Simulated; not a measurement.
# GeH₂Br (quartet): PBE, r2SCAN, PBE0, B3LYP, wB97M-V, B2PLYP over vertical spin and charge gaps, cc-pVTZ, part 2 of 3

Gaussian basis; cc-pVTZ, all electrons in the functionals, frozen cores in the correlation of double hybrids and RPA. Earlier steps stand in the parts before.

## (14) PBE0, charge 0, sextet

Input file in.yaml:

```yaml
crystal:
  periodic: [false, false, false]
  atoms:
    - {symbol: Ge, position_ang: [-0.000002, 0.461112, 0.627548]}
    - {symbol: Br, position_ang: [-0.000001, 0.417603, -2.162594]}
    - {symbol: H, position_ang: [0.000013, -0.172647, 2.068221]}
    - {symbol: H, position_ang: [-0.000010, -0.706068, -0.533175]}
basis:
  gaussian: {orbitals: cc-pVTZ}
magnetization: {spin_polarized: true, initial_magnetization: 5}
hamiltonian: {xc: {name: PBE0}}
output: {orbitals: {seedname: orbitals}}
```

Command:

```console
$ dft run in.yaml --threads 2 --pin off --events-out ev --progress --plain --max-ram 24576MiB --backend cuda --devices 0, --max-vram 18GiB
```

The program printed, shortened:

```text
Functional definition: PBE0
  name "PBE0"
  cite "Adamo & Barone, J. Chem. Phys. 110, 6158 (1999) doi:10.1063/1.478522"
  cite "Perdew, Burke & Ernzerhof, Phys. Rev. Lett. 77, 3865 (1996) doi:10.1103/PhysRevLett.77.3865"
  parent pbe
[...]
714 factors; integrals over basis functions are off by at most 8.0e-4 eV
[...]
a density is far from that of the atoms, so the factors are made again for it
743 factors; integrals over basis functions are off by at most 7.4e-4 eV
mean field -126573.35585584 eV, -4651.4850332002 hartree, gradient 6.5e-6 eV, S^2 8.756768; 0 other end points of the search recorded, 0 dependent functions left out
reference -126573.35588437 eV, -4651.4850342485 hartree; 37, 32 occupied and 77, 82 virtual orbitals, 743 factors
Total energy: -126573.35588437 eV, -4651.4850342485 hartree
```

It took 15 s on 1 × H100 (card shared with other runs) with 2 threads of AMD EPYC 7R13, shared host; peak host memory 0.77 GiB.

From the report: ⟨S²⟩ of the determinant 8.757 (pure sextet: 8.75).

From charge 0, quartet: +7.215 eV.

Orbitals, density, ELF and potential are computed afterwards from the orbital file.

Frontier orbitals at PBE0/cc-pVTZ (alpha spin), with the share of their density that lies nearest to each atom:

| orbital | energy (eV) | lies on |
| --- | --- | --- |
| HOMO | -1.67 | Ge1 45 %; H4 29 %; H3 19 % |
| LUMO | 1.34 | Ge1 40 %; H3 33 %; Br2 21 % |

ELF in a plane through or near 4 of the atoms.

Ten even steps from '0' (0.00) to '9' (1.00):
```
0000000000000013454310000000
0000000000000124677642000000
0000011100000135677876200000
0000234421000246777776310000
0001456653100346777765310000
0013678887401344566643210000
0024788888612321135543210000
0035884236833246524665310000
0035873643733253525898520000
0036874453632247627999740000
0036883225646422159999840000
0025888667579743478999740000
0024788875499962367898520000
0002566632499950024543100000
0000233211489840001210000000
0000000001488620000000000000
0000000000377410000000000000
0000000000145200000000000000
0000000000000000000000000000
0000000000000000000000000000
```
The map spans 9.6 Å across and 6.7 Å up, centred on the molecule. Atoms in the plane (x, y in Å): Ge1 (0.6, 0.5), Br2 (-2.2, 0.3), H3 (2.1, 0.0), H4 (-0.5, -0.7).

On the surface of density 0.002 e/bohr³ the electrostatic potential runs from -1.54 V near Ge1 to 2.37 V near Br2.

The spin density lies nearest to Ge1 39 %; Br2 29 %; H4 18 %; H3 14 %.

## (15) PBE0, charge 1, triplet

in.yaml: that of step 14 with these lines changed.

```diff
@@ -9,3 +9,4 @@
   gaussian: {orbitals: cc-pVTZ}
-magnetization: {spin_polarized: true, initial_magnetization: 5}
+total_charge: 1
+magnetization: {spin_polarized: true, initial_magnetization: 2}
 hamiltonian: {xc: {name: PBE0}}
```

Launched as before.

The program printed, shortened:

```text
Functional definition: PBE0
  name "PBE0"
  cite "Adamo & Barone, J. Chem. Phys. 110, 6158 (1999) doi:10.1063/1.478522"
  cite "Perdew, Burke & Ernzerhof, Phys. Rev. Lett. 77, 3865 (1996) doi:10.1103/PhysRevLett.77.3865"
  parent pbe
[...]
714 factors; integrals over basis functions are off by at most 8.0e-4 eV
[...]
mean field -126572.64173612 eV, -4651.4587897846 hartree, gradient 8.6e-5 eV, S^2 2.010692; 2 other end points of the search recorded, 0 dependent functions left out
reference -126572.64176294 eV, -4651.4587907699 hartree; 35, 33 occupied and 79, 81 virtual orbitals, 714 factors
Total energy: -126572.64176294 eV, -4651.4587907699 hartree
```

It took 16 s on 1 × H100 (card shared with other runs) with 2 threads of AMD EPYC 7R13, shared host; peak host memory 0.77 GiB.

From the report: ⟨S²⟩ of the determinant 2.011 (pure triplet: 2.00).

From charge 0, quartet: +7.929 eV.

## (16) PBE0, charge 1, quintet

in.yaml: that of step 15 with these lines changed.

```diff
@@ -10,3 +10,3 @@
 total_charge: 1
-magnetization: {spin_polarized: true, initial_magnetization: 2}
+magnetization: {spin_polarized: true, initial_magnetization: 4}
 hamiltonian: {xc: {name: PBE0}}
```

Launched as before.

The program printed, shortened:

```text
Functional definition: PBE0
  name "PBE0"
  cite "Adamo & Barone, J. Chem. Phys. 110, 6158 (1999) doi:10.1063/1.478522"
  cite "Perdew, Burke & Ernzerhof, Phys. Rev. Lett. 77, 3865 (1996) doi:10.1103/PhysRevLett.77.3865"
  parent pbe
[...]
714 factors; integrals over basis functions are off by at most 8.0e-4 eV
[...]
mean field -126569.84015332 eV, -4651.3558335157 hartree, gradient 1.3e-5 eV, S^2 6.008342; 2 other end points of the search recorded, 0 dependent functions left out
reference -126569.84018212 eV, -4651.3558345740 hartree; 36, 32 occupied and 78, 82 virtual orbitals, 714 factors
Total energy: -126569.84018212 eV, -4651.3558345740 hartree
```

Wall time 10 s (1 × H100 (card shared with other runs) with 2 threads of AMD EPYC 7R13, shared host); peak host memory 0.77 GiB.

From the report: ⟨S²⟩ of the determinant 6.008 (pure quintet: 6.00).

From charge 0, quartet: +10.731 eV.

## (17) B3LYP, charge 0, quartet

in.yaml: that of step 16 with these lines changed.

```diff
@@ -9,5 +9,3 @@
   gaussian: {orbitals: cc-pVTZ}
-total_charge: 1
-magnetization: {spin_polarized: true, initial_magnetization: 4}
-hamiltonian: {xc: {name: PBE0}}
-output: {orbitals: {seedname: orbitals}}
+magnetization: {spin_polarized: true, initial_magnetization: 3}
+hamiltonian: {xc: {name: B3LYP}}
```

The command is unchanged.

The program printed, shortened:

```text
Functional definition: B3LYP
  name "B3LYP"
  cite "Stephens, Devlin, Chabalowski & Frisch, J. Phys. Chem. 98, 11623 (1994) doi:10.1021/j100096a001"
  cite "Becke, Phys. Rev. A 38, 3098 (1988) doi:10.1103/PhysRevA.38.3098"
  cite "Lee, Yang & Parr, Phys. Rev. B 37, 785 (1988) doi:10.1103/PhysRevB.37.785"
  cite "Vosko, Wilk & Nusair, Can. J. Phys. 58, 1200 (1980) doi:10.1139/p80-159"
[...]
714 factors; integrals over basis functions are off by at most 8.0e-4 eV
[...]
mean field -126597.93016532 eV, -4652.3881224164 hartree, gradient 6.1e-5 eV, S^2 3.755720; 0 other end points of the search recorded, 0 dependent functions left out
reference -126597.93038210 eV, -4652.3881303829 hartree; 36, 33 occupied and 78, 81 virtual orbitals, 714 factors
Total energy: -126597.93038210 eV, -4652.3881303829 hartree
```

It took 13 s on 1 × H100 (card shared with other runs) with 2 threads of AMD EPYC 7R13, shared host; peak host memory 0.77 GiB.

From the report: ⟨S²⟩ of the determinant 3.756 (pure quartet: 3.75).

## (18) B3LYP, charge 0, doublet

in.yaml: that of step 17 with these lines changed.

```diff
@@ -9,3 +9,3 @@
   gaussian: {orbitals: cc-pVTZ}
-magnetization: {spin_polarized: true, initial_magnetization: 3}
+magnetization: {spin_polarized: true, initial_magnetization: 1}
 hamiltonian: {xc: {name: B3LYP}}
```

The command is unchanged.

The program printed, shortened:

```text
Functional definition: B3LYP
  name "B3LYP"
  cite "Stephens, Devlin, Chabalowski & Frisch, J. Phys. Chem. 98, 11623 (1994) doi:10.1021/j100096a001"
  cite "Becke, Phys. Rev. A 38, 3098 (1988) doi:10.1103/PhysRevA.38.3098"
  cite "Lee, Yang & Parr, Phys. Rev. B 37, 785 (1988) doi:10.1103/PhysRevB.37.785"
  cite "Vosko, Wilk & Nusair, Can. J. Phys. 58, 1200 (1980) doi:10.1139/p80-159"
[...]
714 factors; integrals over basis functions are off by at most 8.0e-4 eV
[...]
mean field -126598.68310615 eV, -4652.4157924815 hartree, gradient 5.5e-6 eV, S^2 0.753356; 5 other end points of the search recorded, 0 dependent functions left out
reference -126598.68332400 eV, -4652.4158004873 hartree; 35, 34 occupied and 79, 80 virtual orbitals, 714 factors
Total energy: -126598.68332400 eV, -4652.4158004873 hartree
```

Wall time 9.5 s (1 × H100 (card shared with other runs) with 2 threads of AMD EPYC 7R13, shared host); peak host memory 0.78 GiB.

From the report: ⟨S²⟩ of the determinant 0.753 (pure doublet: 0.75).

From charge 0, quartet: -0.753 eV.

## (19) B3LYP, charge 0, sextet

in.yaml: that of step 18 with these lines changed.

```diff
@@ -9,3 +9,3 @@
   gaussian: {orbitals: cc-pVTZ}
-magnetization: {spin_polarized: true, initial_magnetization: 1}
+magnetization: {spin_polarized: true, initial_magnetization: 5}
 hamiltonian: {xc: {name: B3LYP}}
```

The command is unchanged.

The program printed, shortened:

```text
Functional definition: B3LYP
  name "B3LYP"
  cite "Stephens, Devlin, Chabalowski & Frisch, J. Phys. Chem. 98, 11623 (1994) doi:10.1021/j100096a001"
  cite "Becke, Phys. Rev. A 38, 3098 (1988) doi:10.1103/PhysRevA.38.3098"
  cite "Lee, Yang & Parr, Phys. Rev. B 37, 785 (1988) doi:10.1103/PhysRevB.37.785"
  cite "Vosko, Wilk & Nusair, Can. J. Phys. 58, 1200 (1980) doi:10.1139/p80-159"
[...]
714 factors; integrals over basis functions are off by at most 8.0e-4 eV
[...]
a density is far from that of the atoms, so the factors are made again for it
745 factors; integrals over basis functions are off by at most 7.4e-4 eV
mean field -126590.54251502 eV, -4652.1166312752 hartree, gradient 7.7e-6 eV, S^2 8.755875; 0 other end points of the search recorded, 0 dependent functions left out
reference -126590.54274039 eV, -4652.1166395575 hartree; 37, 32 occupied and 77, 82 virtual orbitals, 745 factors
Total energy: -126590.54274039 eV, -4652.1166395575 hartree
```

Wall time 18 s (1 × H100 (card shared with other runs) with 2 threads of AMD EPYC 7R13, shared host); peak host memory 0.77 GiB.

From the report: ⟨S²⟩ of the determinant 8.756 (pure sextet: 8.75).

From charge 0, quartet: +7.388 eV.

## (20) B3LYP, charge 1, triplet

in.yaml: that of step 19 with these lines changed.

```diff
@@ -9,3 +9,4 @@
   gaussian: {orbitals: cc-pVTZ}
-magnetization: {spin_polarized: true, initial_magnetization: 5}
+total_charge: 1
+magnetization: {spin_polarized: true, initial_magnetization: 2}
 hamiltonian: {xc: {name: B3LYP}}
```

Launched as before.

The program printed, shortened:

```text
Functional definition: B3LYP
  name "B3LYP"
  cite "Stephens, Devlin, Chabalowski & Frisch, J. Phys. Chem. 98, 11623 (1994) doi:10.1021/j100096a001"
  cite "Becke, Phys. Rev. A 38, 3098 (1988) doi:10.1103/PhysRevA.38.3098"
  cite "Lee, Yang & Parr, Phys. Rev. B 37, 785 (1988) doi:10.1103/PhysRevB.37.785"
  cite "Vosko, Wilk & Nusair, Can. J. Phys. 58, 1200 (1980) doi:10.1139/p80-159"
[...]
714 factors; integrals over basis functions are off by at most 8.0e-4 eV
[...]
mean field -126590.12760873 eV, -4652.1013837506 hartree, gradient 5.5e-5 eV, S^2 2.008563; 2 other end points of the search recorded, 0 dependent functions left out
reference -126590.12782748 eV, -4652.1013917896 hartree; 35, 33 occupied and 79, 81 virtual orbitals, 714 factors
Total energy: -126590.12782748 eV, -4652.1013917896 hartree
```

Wall time 16 s (1 × H100 (card shared with other runs) with 2 threads of AMD EPYC 7R13, shared host); peak host memory 0.77 GiB.

From the report: ⟨S²⟩ of the determinant 2.009 (pure triplet: 2.00).

From charge 0, quartet: +7.803 eV.

## (21) B3LYP, charge 1, quintet

in.yaml: that of step 20 with these lines changed.

```diff
@@ -10,3 +10,3 @@
 total_charge: 1
-magnetization: {spin_polarized: true, initial_magnetization: 2}
+magnetization: {spin_polarized: true, initial_magnetization: 4}
 hamiltonian: {xc: {name: B3LYP}}
```

Same command.

The program printed, shortened:

```text
Functional definition: B3LYP
  name "B3LYP"
  cite "Stephens, Devlin, Chabalowski & Frisch, J. Phys. Chem. 98, 11623 (1994) doi:10.1021/j100096a001"
  cite "Becke, Phys. Rev. A 38, 3098 (1988) doi:10.1103/PhysRevA.38.3098"
  cite "Lee, Yang & Parr, Phys. Rev. B 37, 785 (1988) doi:10.1103/PhysRevB.37.785"
  cite "Vosko, Wilk & Nusair, Can. J. Phys. 58, 1200 (1980) doi:10.1139/p80-159"
[...]
714 factors; integrals over basis functions are off by at most 8.0e-4 eV
[...]
mean field -126587.11119391 eV, -4651.9905325506 hartree, gradient 1.0e-5 eV, S^2 6.007241; 2 other end points of the search recorded, 0 dependent functions left out
reference -126587.11141169 eV, -4651.9905405536 hartree; 36, 32 occupied and 78, 82 virtual orbitals, 714 factors
Total energy: -126587.11141169 eV, -4651.9905405536 hartree
```

Wall time 4.7 s (1 × H100 (card shared with other runs) with 2 threads of AMD EPYC 7R13, shared host); peak host memory 0.77 GiB.

From the report: ⟨S²⟩ of the determinant 6.007 (pure quintet: 6.00).

From charge 0, quartet: +10.819 eV.

## (22) wB97M-V, charge 0, quartet

in.yaml: that of step 21 with these lines changed.

```diff
@@ -9,4 +9,4 @@
   gaussian: {orbitals: cc-pVTZ}
-total_charge: 1
-magnetization: {spin_polarized: true, initial_magnetization: 4}
-hamiltonian: {xc: {name: B3LYP}}
+magnetization: {spin_polarized: true, initial_magnetization: 3}
+hamiltonian: {xc: {name: wB97M-V}}
+output: {orbitals: {seedname: orbitals}}
```

The command is unchanged.

The program printed, shortened:

```text
Functional definition: wB97M-V
  name "wB97M-V"
  cite "Mardirossian & Head-Gordon, J. Chem. Phys. 144, 214110 (2016) doi:10.1063/1.4952647"
  cite "Becke, J. Chem. Phys. 107, 8554 (1997) doi:10.1063/1.475007"
  cite "Vydrov & Van Voorhis, J. Chem. Phys. 133, 244103 (2010) doi:10.1063/1.3521275"
  # Of w^i u^j: cxij and so on, Table III.
[...]
  gx(w, u) = 1 - cx + cx01*u + cx10*w
[...]
714 factors; integrals over basis functions are off by at most 8.0e-4 eV
163 factors; integrals over basis functions are off by at most 3.2e-5 eV
[...]
mean field -126588.35580147 eV, -4652.0362710346 hartree, gradient 8.1e-5 eV, S^2 3.757081; 0 other end points of the search recorded, 0 dependent functions left out
reference -126588.35583828 eV, -4652.0362723873 hartree; 36, 33 occupied and 78, 81 virtual orbitals, 714 factors
Total energy: -126588.35583828 eV, -4652.0362723873 hartree
```

Run time: 11 s. Hardware: 1 × H100 (card shared with other runs) with 2 threads of AMD EPYC 7R13, shared host; peak host memory 0.86 GiB.

From the report: ⟨S²⟩ of the determinant 3.757 (pure quartet: 3.75).

## (23) wB97M-V, charge 0, doublet

in.yaml: that of step 22 with these lines changed.

```diff
@@ -9,3 +9,3 @@
   gaussian: {orbitals: cc-pVTZ}
-magnetization: {spin_polarized: true, initial_magnetization: 3}
+magnetization: {spin_polarized: true, initial_magnetization: 1}
 hamiltonian: {xc: {name: wB97M-V}}
```

Launched as before.

The program printed, shortened:

```text
Functional definition: wB97M-V
  name "wB97M-V"
  cite "Mardirossian & Head-Gordon, J. Chem. Phys. 144, 214110 (2016) doi:10.1063/1.4952647"
  cite "Becke, J. Chem. Phys. 107, 8554 (1997) doi:10.1063/1.475007"
  cite "Vydrov & Van Voorhis, J. Chem. Phys. 133, 244103 (2010) doi:10.1063/1.3521275"
  # Of w^i u^j: cxij and so on, Table III.
[...]
  gx(w, u) = 1 - cx + cx01*u + cx10*w
[...]
714 factors; integrals over basis functions are off by at most 8.0e-4 eV
163 factors; integrals over basis functions are off by at most 3.2e-5 eV
[...]
mean field -126589.08105782 eV, -4652.0629237139 hartree, gradient 4.3e-6 eV, S^2 0.753612; 4 other end points of the search recorded, 0 dependent functions left out
reference -126589.08109615 eV, -4652.0629251225 hartree; 35, 34 occupied and 79, 80 virtual orbitals, 714 factors
Total energy: -126589.08109615 eV, -4652.0629251225 hartree
```

Wall time 8 s (1 × H100 (card shared with other runs) with 2 threads of AMD EPYC 7R13, shared host); peak host memory 0.85 GiB.

From the report: ⟨S²⟩ of the determinant 0.754 (pure doublet: 0.75).

From charge 0, quartet: -0.725 eV.

[end of part 2 of 3]
